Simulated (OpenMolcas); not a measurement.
**Ir⁶⁺ among point charges: CASSCF and CASPT2 levels and susceptibility**

Aim: the splitting of the states of Ir⁶⁺ in the field of 4 point charges, its lowest levels with spin-orbit coupling and its magnetic susceptibility.

The numbers are computed with OpenMolcas 26.06 (state-averaged CASSCF and CASPT2, spin-orbit coupling by RASSI with atomic mean-field integrals), except any that are marked as measured or tabulated.

### Step 1. The atom as given

| Item | Value |
| --- | --- |
| Species | Ir⁶⁺ (iridium, Z = 77, 71 electrons) |
| Basis | ANO-RCC-VDZP [7s6p4d2f], 59 functions |
| Scalar Hamiltonian | DKH2, point nucleus |
| Inactive shells | 1s 2s 2p 3s 3p 3d 4s 4p 4d 4f 5s 5p |
| Active space | 3 electrons in 5 orbitals (5d) |
| Some configurations of this space | 5d³ |
| Orbitals | optimised for each spin and parity, averaged over all roots |

The outer shells:

5d3
```
5d [↑ ][↑ ][↑ ][  ][  ]
```

The ion sits among 4 point charges of -1 e arranged as a tetrahedron (Td), 2.16 Å from the ion.

Each step is its own input file, run in one work folder so that later steps find the files of earlier ones. Labels, J, g values, rates, χT and fits are worked out afterwards by a script from the matrices that RASSI stores.

### Step 2. GATEWAY and SEWARD: basis and integrals

a.inp

```
&GATEWAY
Coord
1

Ir 0.0 0.0 0.0
Basis=ANO-RCC-VDZP
Group=NoSym
NoMove
AngMom=0.0 0.0 0.0
AMFI
XField
4 Angstrom 0
1.247077 1.247077 1.247077 -1.000000
1.247077 -1.247077 -1.247077 -1.000000
-1.247077 1.247077 -1.247077 -1.000000
-1.247077 -1.247077 1.247077 -1.000000
&SEWARD
```

Run with:

```sh
> OMP_NUM_THREADS=1 MOLCAS_MEM=1689 MOLCAS_PROJECT=a pymolcas a.inp > a.log
```

Standard output:

```text
Basis set label: IR.ANO-RCC...7S6P4D2F.

      Electronic valence basis set:
      ------------------
      Associated Effective Charge  77.000000 au
      Associated Actual Charge     77.000000 au
      Nuclear Model: Point charge

      Shell  nPrim  nBasis  Cartesian Spherical Contaminant
         s      24       7        X
         p      21       6        X
         d      15       4                 X
         f      11       2                 X
                  Relativistic Douglas-Kroll-Hess integrals:
                    - DKH order of Hamiltonian: 2
                    - DKH order of Properties : 0
                  Atomic mean-field integrals
```

### Step 3. Reference wave functions, quartets, 10 roots

a.inp

```
&RASSCF
FileOrb=start.orb
Symmetry=1
Spin=4
nActEl=3 0 0
Inactive=34
Ras2=5
CIRoot=10 10 1
SDav=10
CIMx=300
Iter=120 100
PrWF=0.3
OrbListing=Nothing
MaxOrb=0
>>> COPY $Project.JobIph JOB001
```

Run with:

```sh
> OMP_NUM_THREADS=1 MOLCAS_MEM=1689 MOLCAS_PROJECT=a pymolcas a.inp > a.log
```

start.orb holds the contracted functions of the basis, ordered by shell, or the orbitals of the step before.

Standard output:

```text
Wave function specifications:
      -----------------------------

      Number of closed shell electrons          68
      Number of electrons in active shells       3
      Max number of holes in RAS1 space          0
      Max nr of electrons in RAS3 space          0
      Number of inactive orbitals               34
      Number of active orbitals                  5
      Number of secondary orbitals              20
      Spin quantum number                      1.5
      State symmetry                             1
Orbital specifications:
      -----------------------

      Symmetry species                           1
                                                 a
      Frozen orbitals                            0
      Inactive orbitals                         34
      Active orbitals                            5
      RAS1 orbitals                              0
      RAS2 orbitals                              5
      RAS3 orbitals                              0
      Secondary orbitals                        20
      Deleted orbitals                           0
      Number of basis functions                 59
      Number of CSFs                            10
      Number of root(s) required                10
      Iter CI   SX   CI       RASSCF       Energy    max ROT     max BLB   max BLB  Level Ln srch  Step   QN
          iter iter root      energy       change     param      element    value   shift minimum  type update
 Nr of preliminary CI iterations:   1
      Total energies have been shifted. Add               -17000.00 au
        1   1    7    0  -807.73271775    0.00E+00   2.60E-01*  33  43 1  4.88E-01*  0.00   0.00    SX    NO
        2   1    6    0  -808.34377585   -6.11E-01*  2.31E-02   27  56 1 -1.23E-01*  0.00   0.00    SX    NO
        3   1    5    0  -808.36050537   -1.67E-02*  4.32E-03   17  46 1  2.61E-02*  0.00   0.00    SX    NO
        4   1    5    0  -808.36114203   -6.37E-04*  2.21E-03   27  56 1 -8.39E-03*  0.00   0.00    SX    NO
        5   1    5    0  -808.36121406   -7.20E-05*  6.20E-04   25  54 1  2.88E-03*  0.00   0.74    QN   YES
        6   1    3    0  -808.36122418   -1.01E-05* -2.98E-06   17  46 1  1.55E-05   0.00   1.00    QN   YES
        7   1    2    0  -808.36122418   -3.24E-10   7.67E-07   33  38 1  2.41E-06   0.00   1.06    QN   YES
      Convergence after  7 iterations
        8   1    2    0  -808.36122418    1.46E-11   7.67E-07   34  35 1  2.88E-07   0.00   1.06    QN   YES
      Natural orbitals and occupation numbers for root  1
      sym 1:   0.097486   0.097486   1.000000   0.902514   0.902514
      Natural orbitals and occupation numbers for root  2
      sym 1:   0.845106   0.154894   0.154894   1.000000   0.845106
      Natural orbitals and occupation numbers for root  3
      sym 1:   0.084603   0.915397   0.915397   0.084603   1.000000
::    RASSCF root number  1 Total energy: -17808.38397876
::    RASSCF root number  2 Total energy: -17808.38397876
::    RASSCF root number  3 Total energy: -17808.38397876
::    RASSCF root number  4 Total energy: -17808.38012516
::    RASSCF root number  5 Total energy: -17808.38012516
::    RASSCF root number  6 Total energy: -17808.38012516
::    RASSCF root number  7 Total energy: -17808.37538090
::    RASSCF root number  8 Total energy: -17808.31484970
::    RASSCF root number  9 Total energy: -17808.31484970
::    RASSCF root number 10 Total energy: -17808.31484970
```

### Step 4. Reference wave functions, doublets, 40 roots

a.inp

```
&RASSCF
FileOrb=start.orb
Symmetry=1
Spin=2
nActEl=3 0 0
Inactive=34
Ras2=5
CIRoot=40 40 1
SDav=40
CIMx=300
Iter=120 100
PrWF=0.3
OrbListing=Nothing
MaxOrb=0
>>> COPY $Project.JobIph JOB002
```

Standard output:

```text
Wave function specifications:
      -----------------------------

      Number of closed shell electrons          68
      Number of electrons in active shells       3
      Max number of holes in RAS1 space          0
      Max nr of electrons in RAS3 space          0
      Number of inactive orbitals               34
      Number of active orbitals                  5
      Number of secondary orbitals              20
      Spin quantum number                      0.5
      State symmetry                             1
Orbital specifications:
      -----------------------

      Symmetry species                           1
                                                 a
      Frozen orbitals                            0
      Inactive orbitals                         34
      Active orbitals                            5
      RAS1 orbitals                              0
      RAS2 orbitals                              5
      RAS3 orbitals                              0
      Secondary orbitals                        20
      Deleted orbitals                           0
      Number of basis functions                 59
      Number of CSFs                            40
      Number of root(s) required                40
      Iter CI   SX   CI       RASSCF       Energy    max ROT     max BLB   max BLB  Level Ln srch  Step   QN
          iter iter root      energy       change     param      element    value   shift minimum  type update
 Nr of preliminary CI iterations:   1
      Total energies have been shifted. Add               -17000.00 au
        1   1    5    0  -808.25806045    0.00E+00  -7.19E-03   39  52 1 -6.62E-03*  0.00   0.00    SX    NO
        2   1    5    0  -808.25828516   -2.25E-04*  8.48E-04   34  45 1 -2.49E-03*  0.00   0.00    SX    NO
        3   1    4    0  -808.25829119   -6.03E-06*  2.37E-04   30  54 1 -7.67E-04*  0.00   0.00    SX    NO
        4   1    4    0  -808.25829183   -6.40E-07*  7.48E-05   30  54 1  2.65E-04*  0.00   0.00    SX    NO
        5   1    4    0  -808.25829191   -7.73E-08*  1.93E-05   30  54 1 -9.41E-05   0.00   0.74    QN   YES
        6   1    2    0  -808.25829192   -1.07E-08*  3.89E-08   34  45 1 -1.98E-07   0.00   1.00    QN   YES
        7   1    1    0  -808.25829192    0.00E+00   1.77E-10   34  45 1 -2.67E-08   0.00   0.31    QN   YES
      Convergence after  7 iterations
        8   1    1    0  -808.25829192    4.00E-11   1.77E-10   34  45 1 -2.75E-08   0.00   0.31    QN   YES
      Natural orbitals and occupation numbers for root  1
      sym 1:   0.319075   1.163941   0.422335   0.383822   0.710827
      Natural orbitals and occupation numbers for root  2
      sym 1:   0.366333   0.431080   1.163941   0.327819   0.710827
      Natural orbitals and occupation numbers for root  3
      sym 1:   0.483852   0.542311   0.827904   0.490691   0.655242
::    RASSCF root number  1 Total energy: -17808.30968081
::    RASSCF root number  2 Total energy: -17808.30968081
::    RASSCF root number  3 Total energy: -17808.30926728
::    RASSCF root number  4 Total energy: -17808.30926728
::    RASSCF root number  5 Total energy: -17808.30926728
::    RASSCF root number  6 Total energy: -17808.30829067
::    RASSCF root number  7 Total energy: -17808.30829067
::    RASSCF root number  8 Total energy: -17808.30829067
::    RASSCF root number  9 Total energy: -17808.30713426
::    RASSCF root number 10 Total energy: -17808.28814217
::    RASSCF root number 11 Total energy: -17808.28814217
::    RASSCF root number 12 Total energy: -17808.28814217
::    RASSCF root number 13 Total energy: -17808.28698736
::    RASSCF root number 14 Total energy: -17808.28698736
::    RASSCF root number 15 Total energy: -17808.28698736
::    RASSCF root number 16 Total energy: -17808.28617760
::    RASSCF root number 17 Total energy: -17808.28617760
::    RASSCF root number 18 Total energy: -17808.28603456
::    RASSCF root number 19 Total energy: -17808.28603456
::    RASSCF root number 20 Total energy: -17808.28603456
::    RASSCF root number 21 Total energy: -17808.28278312
::    RASSCF root number 22 Total energy: -17808.28278312
::    RASSCF root number 23 Total energy: -17808.28278312
::    RASSCF root number 24 Total energy: -17808.27645501
::    RASSCF root number 25 Total energy: -17808.27645501
::    RASSCF root number 26 Total energy: -17808.27575329
::    RASSCF root number 27 Total energy: -17808.27575329
::    RASSCF root number 28 Total energy: -17808.27575329
::    RASSCF root number 29 Total energy: -17808.22057718
::    RASSCF root number 30 Total energy: -17808.22057718
```

(Continued in part 2 of 2.)

Of two timed runs behind this, the shorter took 11 s of wall time and the longer 12 s, on one thread (processor not recorded).
